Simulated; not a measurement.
# Zr2Ga: single points about a listed cell

A set of self-consistent runs on Zr2Ga under further strains and shifts, swapped elements, to map its energy surface near the listed cell.

Method: DFT PBE, scalar-relativistic, plane waves, PAW.

3 further runs of the same task are left out: 2 that didn't finish, 1 set aside as unsound or not needed.

### 1 The starting structure

The structure is tetragonal, space group I4/mcm (No. 140). The conventional cell has a = 6.708 Å, b = 6.708 Å, c = 5.437 Å, α = 90.00°, β = 90.00°, γ = 90.00°. Zr (site symmetry m2m) is surrounded by 4 Ga at 2.88 Å and 7 Zr at 2.93 to 3.42 Å. Ga (site symmetry 422) has 2 Ga at 2.72 Å and 8 Zr at 2.88 Å as nearest neighbours.

Coordinates:

```
Zr Ga
1.0
    -3.35400    3.35400    2.71850
     3.35400   -3.35400    2.71850
     3.35400    3.35400   -2.71850
Zr Ga
4 2
Direct
  0.15430 0.65430 0.80860
  0.65430 0.84570 0.50000
  0.84570 0.34570 0.19140
  0.34570 0.15430 0.50000
  0.75000 0.75000 0.00000
  0.25000 0.25000 0.00000
```

The structure comes from the Crystallography Open Database.

### 2 Substitution of an element, cell strained: Ga → Al, first probe

The change: Al takes all sites of Ga, and lengths are scaled by 0.999 as a first guess of the size; strain xx, yy, zz, yz, xz, xy = -4.3, -4.3, -1.3, +0.0, +0.0, +0.0 %; atoms moved by 0.25 Å root mean square, at most 0.31 Å.

File input.yaml:

```yaml
crystal:
  lattice:
    - [-3.2056977737, 3.2056977737, 2.679748704]
    - [3.2056977737, -3.2056977737, 2.679748704]
    - [3.2056977737, 3.2056977737, -2.679748704]
  atoms:
    - { symbol: Zr, position: [0.1220241576, 0.6220241576, 0.7440483152] }
    - { symbol: Zr, position: [0.6220241576, 0.8779758424, 0.5] }
    - { symbol: Zr, position: [0.8779758424, 0.3779758424, 0.2559516848] }
    - { symbol: Zr, position: [0.3779758424, 0.1220241576, 0.5] }
    - { symbol: Al, position: [0.75, 0.75, 0.0] }
    - { symbol: Al, position: [0.25, 0.25, 0.0] }
basis:
  ecutwfc: 420
kpoints:
  mp_grid: { grid: [4, 4, 4] }
hamiltonian:
  xc: pbe
scf:
  occupations: { method: gaussian, width: 0.1 }
output:
  forces: true
  stress: true
  eigenvalues: true
```

Run with:

```
$ dft run input.yaml --threads 1 --pin off --max-ram 1331MiB --backend cpu --events-out ev --progress --plain --runs-dir out
```

The program printed, shortened:

```text
[...]
SCF converged after 6 iterations
Free energy (F): -17809.295585 eV
[...]
E sigma→0 (E₀):  -17809.287683 eV
Entropy (-TS):   -0.015804 eV (-2.634 meV/atom)
Fermi energy:    13.586178 eV
[...]
--- Forces (eV/Å), atoms counted from 1 ---
  atom   1  Zr     3.95449585     3.95449585    -0.00000000
  atom   2  Zr    -3.95449585     3.95449585     0.00000000
  atom   3  Zr    -3.95449585    -3.95449585     0.00000000
  atom   4  Zr     3.95449585    -3.95449585    -0.00000000
  atom   5  Al     0.00000000     0.00000000     0.00000000
  atom   6  Al    -0.00000000     0.00000000    -0.00000000
[...]
--- Stress (GPa, compression-positive) ---
       22.167749       0.000000      -0.000000
        0.000000      22.167749      -0.000000
       -0.000000      -0.000000      14.854234
  P = ⅓ Tr σ = 19.7299 GPa (197.299 kbar)
--- Band table (eV; the first three rows and the last of 13) ---
[...]
```

Run time: 1.9 s. Hardware: 1 thread of an x86-64 CPU, shared host; peak memory 0.39 GiB.

### 3 Substitution of an element, cell strained: Ga → Al

input.yaml, as its differences from that of step 2:

```diff
@@ -15,3 +15,3 @@
 kpoints:
-  mp_grid: { grid: [4, 4, 4] }
+  mp_grid: { grid: [10, 10, 10] }
 hamiltonian:
```

Run with:

```
$ dft run input.yaml --threads 1 --pin off --max-ram 1331MiB --backend cpu --events-out ev --progress --plain --runs-dir out
```

The program printed, shortened:

```text
Warning: RAYON_NUM_THREADS=1 ignored (pool sized by the plan → 1); use --threads N
[...]
Pseudopotentials: kind: paw
Pseudopotential: Zr, paw, valence charge 12, recommended cutoff 420 eV (normal), Zr.paw
Pseudopotential: Al, paw, valence charge 3, recommended cutoff 420 eV (normal), Al.paw
Functional definition: PBE
[...]
Crystal: 6 atoms, lattice volume = 110.154 Å³
Basis set: ecut = 420 eV, 2153 PW (Γ), exchange–correlation on 72×72×72 points (8 copies of the dense FFT grid, shifted against one another)
Bands: 33, of which v1, the nominal top of the filled ones, is band 27 counted from 1 (26 counted from 0)
Symmetry: 16 space group operations
Space group: I4/mcm (ITA 140), of the structure as read, at distance tolerance 4.8e-5 Å
k-points: 102 of 1000
[...]
SCF iter   1: F=—  HF=-17809.263752 eV  |F-HF|=—  |Δ(HF+E_count)|=         —  Δρ=7.90e-3  dr2=6.42e-2  ethr=1.77e-3  ⟨swp⟩=5.8  Hψ=14013  notcnv=0
[...]
SCF iter   6: F=-17809.253516 eV  HF=-17809.253516 eV  |F-HF|=2.59e-9  |Δ(HF+E_count)|=   1.17e-8  Δρ=2.90e-6  dr2=1.03e-8  ethr=1.85e-10  ⟨swp⟩=8.4  Hψ=14184  notcnv=0
[...]
SCF converged after 6 iterations
Free energy (F): -17809.253516 eV
[...]
E sigma→0 (E₀):  -17809.243234 eV
Entropy (-TS):   -0.020564 eV (-3.427 meV/atom)
Fermi energy:    13.573077 eV
[...]
--- Forces (eV/Å), atoms counted from 1 ---
  atom   1  Zr     3.93969709     3.93969709    -0.00000000
  atom   2  Zr    -3.93969709     3.93969709     0.00000000
  atom   3  Zr    -3.93969709    -3.93969709     0.00000000
  atom   4  Zr     3.93969709    -3.93969709    -0.00000000
  atom   5  Al     0.00000000     0.00000000     0.00000000
  atom   6  Al    -0.00000000     0.00000000    -0.00000000
[...]
--- Stress (GPa, compression-positive) ---
       22.201872       0.000000       0.000000
        0.000000      22.201872      -0.000000
        0.000000      -0.000000      14.450279
  P = ⅓ Tr σ = 19.6180 GPa (196.180 kbar)
--- Band table (eV; the first three rows and the last of 102) ---
[...]
```

Run time: 12 s. Hardware: 1 thread of an x86-64 CPU, shared host; peak memory 0.59 GiB.

### 4 A change within a subgroup

Against the listed cell: strain xx, yy, zz, yz, xz, xy = +0.8, -0.5, -2.8, +0.0, -1.2, +0.0 %; atoms moved by 0.15 Å root mean square, at most 0.15 Å.

File input.yaml:

```yaml
crystal:
  lattice:
    - [-3.4128584, 3.33860514, 2.68167676]
    - [3.34739692, -3.33860514, 2.60091244]
    - [3.4128584, 3.33860514, -2.68167676]
  atoms:
    - { symbol: Zr, position: [0.1376480799, 0.6598977834, 0.82546649] }
    - { symbol: Zr, position: [0.6655687065, 0.8401022166, 0.4777502964] }
    - { symbol: Zr, position: [0.8623519201, 0.3401022166, 0.17453351] }
    - { symbol: Zr, position: [0.3344312935, 0.1598977834, 0.5222497036] }
    - { symbol: Ga, position: [0.7284478112, 0.75, -0.0215521888] }
    - { symbol: Ga, position: [0.2715521888, 0.25, 0.0215521888] }
basis:
  ecutwfc: 420
kpoints:
  mp_grid: { grid: [8, 8, 8] }
hamiltonian:
  xc: pbe
scf:
  occupations: { method: gaussian, width: 0.1 }
output:
  forces: true
  stress: true
  eigenvalues: true
```

Run with:

```
$ dft run input.yaml --threads 1 --pin off --max-ram 1331MiB --backend cpu --events-out ev --progress --plain --runs-dir out
```

The program printed, shortened:

```text
Warning: RAYON_NUM_THREADS=1 ignored (pool sized by the plan → 1); use --threads N
[...]
Pseudopotentials: kind: paw
Pseudopotential: Zr, paw, valence charge 12, recommended cutoff 420 eV (normal), Zr.paw
Pseudopotential: Ga, paw, valence charge 13, recommended cutoff 420 eV (normal), Ga.paw
Functional definition: PBE
[...]
Crystal: 6 atoms, lattice volume = 119.209 Å³
Basis set: ecut = 420 eV, 2313 PW (Γ), exchange–correlation on 80×80×80 points (8 copies of the dense FFT grid, shifted against one another)
Bands: 45, of which v1, the nominal top of the filled ones, is band 37 counted from 1 (36 counted from 0)
Symmetry: 4 space group operations
Space group: C2/c (ITA 15), of the structure as read, at distance tolerance 4.9e-5 Å
k-points: 150 of 512
[...]
SCF iter   1: F=—  HF=-24303.707280 eV  |F-HF|=—  |Δ(HF+E_count)|=         —  Δρ=3.77e-3  dr2=1.73e-2  ethr=1.77e-3  ⟨swp⟩=5.4  Hψ=26465  notcnv=0
[...]
SCF iter   7: F=-24303.704029 eV  HF=-24303.704029 eV  |F-HF|=7.68e-10  |Δ(HF+E_count)|=   2.56e-9  Δρ=2.11e-6  dr2=5.15e-9  ethr=1.35e-10  ⟨swp⟩=8.2  Hψ=22900  notcnv=0
[...]
SCF converged after 7 iterations
Free energy (F): -24303.704029 eV
[...]
E sigma→0 (E₀):  -24303.687528 eV
Entropy (-TS):   -0.033003 eV (-5.500 meV/atom)
Fermi energy:    13.623221 eV
[...]
--- Forces (eV/Å), atoms counted from 1 ---
  atom   1  Zr    -1.33039784    -0.02681285    -0.06110000
  atom   2  Zr     1.33039784    -0.02681285     0.06110000
  atom   3  Zr     1.33039784     0.02681285     0.06110000
  atom   4  Zr    -1.33039784     0.02681285    -0.06110000
  atom   5  Ga     0.00000000     0.57603717    -0.00000000
  atom   6  Ga    -0.00000000    -0.57603717     0.00000000
[...]
--- Stress (GPa, compression-positive) ---
        6.638839      -0.000000       1.707585
       -0.000000       0.764564      -0.000000
        1.707585      -0.000000       8.604828
  P = ⅓ Tr σ = 5.3361 GPa (53.361 kbar)
--- Band table (eV; the first three rows and the last of 150) ---
[...]
```

Run time: 29 s. Hardware: 1 thread of an x86-64 CPU, shared host; peak memory 0.84 GiB.

### 5 A change within a subgroup

The change: strain xx, yy, zz, yz, xz, xy = -2.7, -4.6, -3.6, +0.0, +0.0, +0.0 %; atoms moved by 0.10 Å root mean square, at most 0.14 Å.

File input.yaml:

```yaml
crystal:
  lattice:
    - [-3.26350908, 3.19844148, 2.621259255]
    - [3.26350908, -3.19844148, 2.621259255]
    - [3.26350908, 3.19844148, -2.621259255]
  atoms:
    - { symbol: Zr, position: [0.1461002231, 0.6402886257, 0.8115567268] }
    - { symbol: Zr, position: [0.6461002231, 0.8345434962, 0.5058115973] }
    - { symbol: Zr, position: [0.8287318989, 0.3345434962, 0.1884432732] }
    - { symbol: Zr, position: [0.3287318989, 0.1402886257, 0.4941884027] }
    - { symbol: Ga, position: [0.775167878, 0.775167878, 0.0] }
    - { symbol: Ga, position: [0.275167878, 0.275167878, 0.0] }
basis:
  ecutwfc: 420
kpoints:
  mp_grid: { grid: [8, 8, 8] }
hamiltonian:
  xc: pbe
scf:
  occupations: { method: gaussian, width: 0.1 }
output:
  forces: true
  stress: true
  eigenvalues: true
```

Run with:

```
$ dft run input.yaml --threads 1 --pin off --max-ram 1331MiB --backend cpu --events-out ev --progress --plain --runs-dir out
```

The program printed, shortened:

```text
Warning: RAYON_NUM_THREADS=1 ignored (pool sized by the plan → 1); use --threads N
[...]
Pseudopotentials: kind: paw
Pseudopotential: Zr, paw, valence charge 12, recommended cutoff 420 eV (normal), Zr.paw
Pseudopotential: Ga, paw, valence charge 13, recommended cutoff 420 eV (normal), Ga.paw
Functional definition: PBE
[...]
Crystal: 6 atoms, lattice volume = 109.444 Å³
Basis set: ecut = 420 eV, 2133 PW (Γ), exchange–correlation on 72×72×72 points (8 copies of the dense FFT grid, shifted against one another)
Bands: 45, of which v1, the nominal top of the filled ones, is band 37 counted from 1 (36 counted from 0)
Symmetry: 4 space group operations
Space group: Iba2 (ITA 45), of the structure as read, at distance tolerance 4.8e-5 Å
k-points: 95 of 512 (time reversal used)
[...]
SCF iter   1: F=—  HF=-24303.293571 eV  |F-HF|=—  |Δ(HF+E_count)|=         —  Δρ=3.47e-3  dr2=9.07e-3  ethr=1.77e-3  ⟨swp⟩=5.5  Hψ=16694  notcnv=0
[...]
SCF iter   6: F=-24303.292473 eV  HF=-24303.292473 eV  |F-HF|=1.37e-8  |Δ(HF+E_count)|=   3.68e-7  Δρ=1.05e-5  dr2=7.58e-8  ethr=1.35e-10  ⟨swp⟩=7.0  Hψ=18642  notcnv=0
[...]
SCF converged after 6 iterations
Free energy (F): -24303.292473 eV
[...]
E sigma→0 (E₀):  -24303.280089 eV
Entropy (-TS):   -0.024768 eV (-4.128 meV/atom)
Fermi energy:    15.002134 eV
[...]
--- Forces (eV/Å), atoms counted from 1 ---
  atom   1  Zr    -0.03756406    -0.75391564     0.66493845
  atom   2  Zr     0.03756406    -0.75391564     0.66493845
  atom   3  Zr     0.03756406     0.75391564     0.66493845
  atom   4  Zr    -0.03756406     0.75391564     0.66493845
  atom   5  Ga    -0.00000000     0.00000000    -1.32989799
  atom   6  Ga     0.00000000     0.00000000    -1.32989799
[...]
--- Stress (GPa, compression-positive) ---
       14.476229       0.000000       0.000000
        0.000000      19.860746       0.000000
        0.000000       0.000000      15.952568
  P = ⅓ Tr σ = 16.7632 GPa (167.632 kbar)
--- Band table (eV; the first three rows and the last of 95) ---
[...]
```

Wall time 23 s (1 thread of an x86-64 CPU, shared host); peak memory 0.61 GiB.

### 6 Variant: preconditioner none, mixing.algorithm msr1, mixing.beta 0.5, dr2_threshold 1.0e-06

input.yaml, as its differences from that of step 5:

```diff
@@ -20,5 +20,7 @@
   occupations: { method: gaussian, width: 0.1 }
+  mixing: { preconditioner: none, algorithm: msr1, beta: 0.5 }
+  convergence: { dr2_threshold: 1.0e-06 }
 output:
   forces: true
+  eigenvalues: true
   stress: true
-  eigenvalues: true
```

Run with:

```
$ dft run input.yaml --threads 1 --pin off --max-ram 1331MiB --backend cpu --events-out ev --progress --plain --runs-dir out
```

The program printed, shortened:

```text
Warning: scf.convergence.dr2_threshold = 1e-6 eV is looser than this run's default, which is 1e-7 eV or tighter. The error in the forces grows as the threshold's square root, so leave the key out unless less accurate forces are enough
Warning: output.stress: scf.convergence.dr2_threshold = 1e-6 eV is looser than the 6e-10 eV advised for a printed stress (1e-10 eV for each atom of the cell: 6). What an SCF threshold leaves in a stress goes as its square root, and in the free energy as the threshold itself, and one [...]
Warning: RAYON_NUM_THREADS=1 ignored (pool sized by the plan → 1); use --threads N
[...]
Pseudopotentials: kind: paw
Pseudopotential: Zr, paw, valence charge 12, recommended cutoff 420 eV (normal), Zr.paw
Pseudopotential: Ga, paw, valence charge 13, recommended cutoff 420 eV (normal), Ga.paw
Functional definition: PBE
[...]
Crystal: 6 atoms, lattice volume = 109.444 Å³
Basis set: ecut = 420 eV, 2133 PW (Γ), exchange–correlation on 72×72×72 points (8 copies of the dense FFT grid, shifted against one another)
Bands: 45, of which v1, the nominal top of the filled ones, is band 37 counted from 1 (36 counted from 0)
Symmetry: 4 space group operations
Space group: Iba2 (ITA 45), of the structure as read, at distance tolerance 4.8e-5 Å
k-points: 95 of 512 (time reversal used)
[...]
SCF iter   1: F=—  HF=-24303.293571 eV  |F-HF|=—  |Δ(HF+E_count)|=         —  Δρ=3.47e-3  dr2=9.07e-3  ethr=1.77e-3  ⟨swp⟩=5.5  Hψ=16694  notcnv=0
[...]
SCF iter   6: F=-24303.292473 eV  HF=-24303.292473 eV  |F-HF|=4.73e-8  |Δ(HF+E_count)|=   9.23e-7  Δρ=1.50e-5  dr2=1.00e-7  ethr=1.35e-9  ⟨swp⟩=8.0  Hψ=16340  notcnv=0
[...]
SCF converged after 6 iterations
Free energy (F): -24303.292473 eV
[...]
E sigma→0 (E₀):  -24303.280089 eV
Entropy (-TS):   -0.024768 eV (-4.128 meV/atom)
Fermi energy:    15.002165 eV
[...]
--- Forces (eV/Å), atoms counted from 1 ---
  atom   1  Zr    -0.03761228    -0.75395719     0.66495522
  atom   2  Zr     0.03761228    -0.75395719     0.66495522
  atom   3  Zr     0.03761228     0.75395719     0.66495522
  atom   4  Zr    -0.03761228     0.75395719     0.66495522
  atom   5  Ga    -0.00000000     0.00000000    -1.32989023
  atom   6  Ga     0.00000000     0.00000000    -1.32989023
[...]
--- Stress (GPa, compression-positive) ---
       14.476417       0.000000       0.000000
        0.000000      19.860916       0.000000
        0.000000       0.000000      15.952712
  P = ⅓ Tr σ = 16.7633 GPa (167.633 kbar)
--- Band table (eV; the first three rows and the last of 95) ---
[...]
```

Run time: 23 s. Hardware: 1 thread of an x86-64 CPU, shared host; peak memory 0.63 GiB.

```csv
run,ending,energy change,pressure (GPa),gap (eV),force (eV/Å),cycles,time
step 5,converged,0,16.8,0.00,1.33,6,23 s
variant,converged,0.0 meV/atom,16.8,0.00,1.33,6,23 s
```

Energy and cycle count are those of the reference, so the change (mixing and convergence setting) left the result and the number of cycles as they were.

### 7 All points side by side

| step | case | energy (meV/atom) | pressure (GPa) | largest force (eV/Å) | gap on the mesh (eV) |
| --- | --- | --- | --- | --- | --- |
| 3 | substitution of an element, cell strained: Ga → Al | n/a | 19.6 | 5.57 | 0.00 |
| 4 | a change within a subgroup | +0.0 | 5.3 | 1.33 | 0.00 |
| 5 | a change within a subgroup | +67.9 | 16.8 | 1.33 | 0.00 |

Energies are counted from step 4, with the smearing taken to zero. Other atoms or functionals have another zero of energy (n/a). A gap of 0.00 means none on the mesh at this level.

**Reading.** Among the distorted cells of the listed formula and level the largest force, 1.33 eV/Å, comes in step 4, shared by 4 atoms. The distorted cells of the listed formula and level show no gap on the mesh.
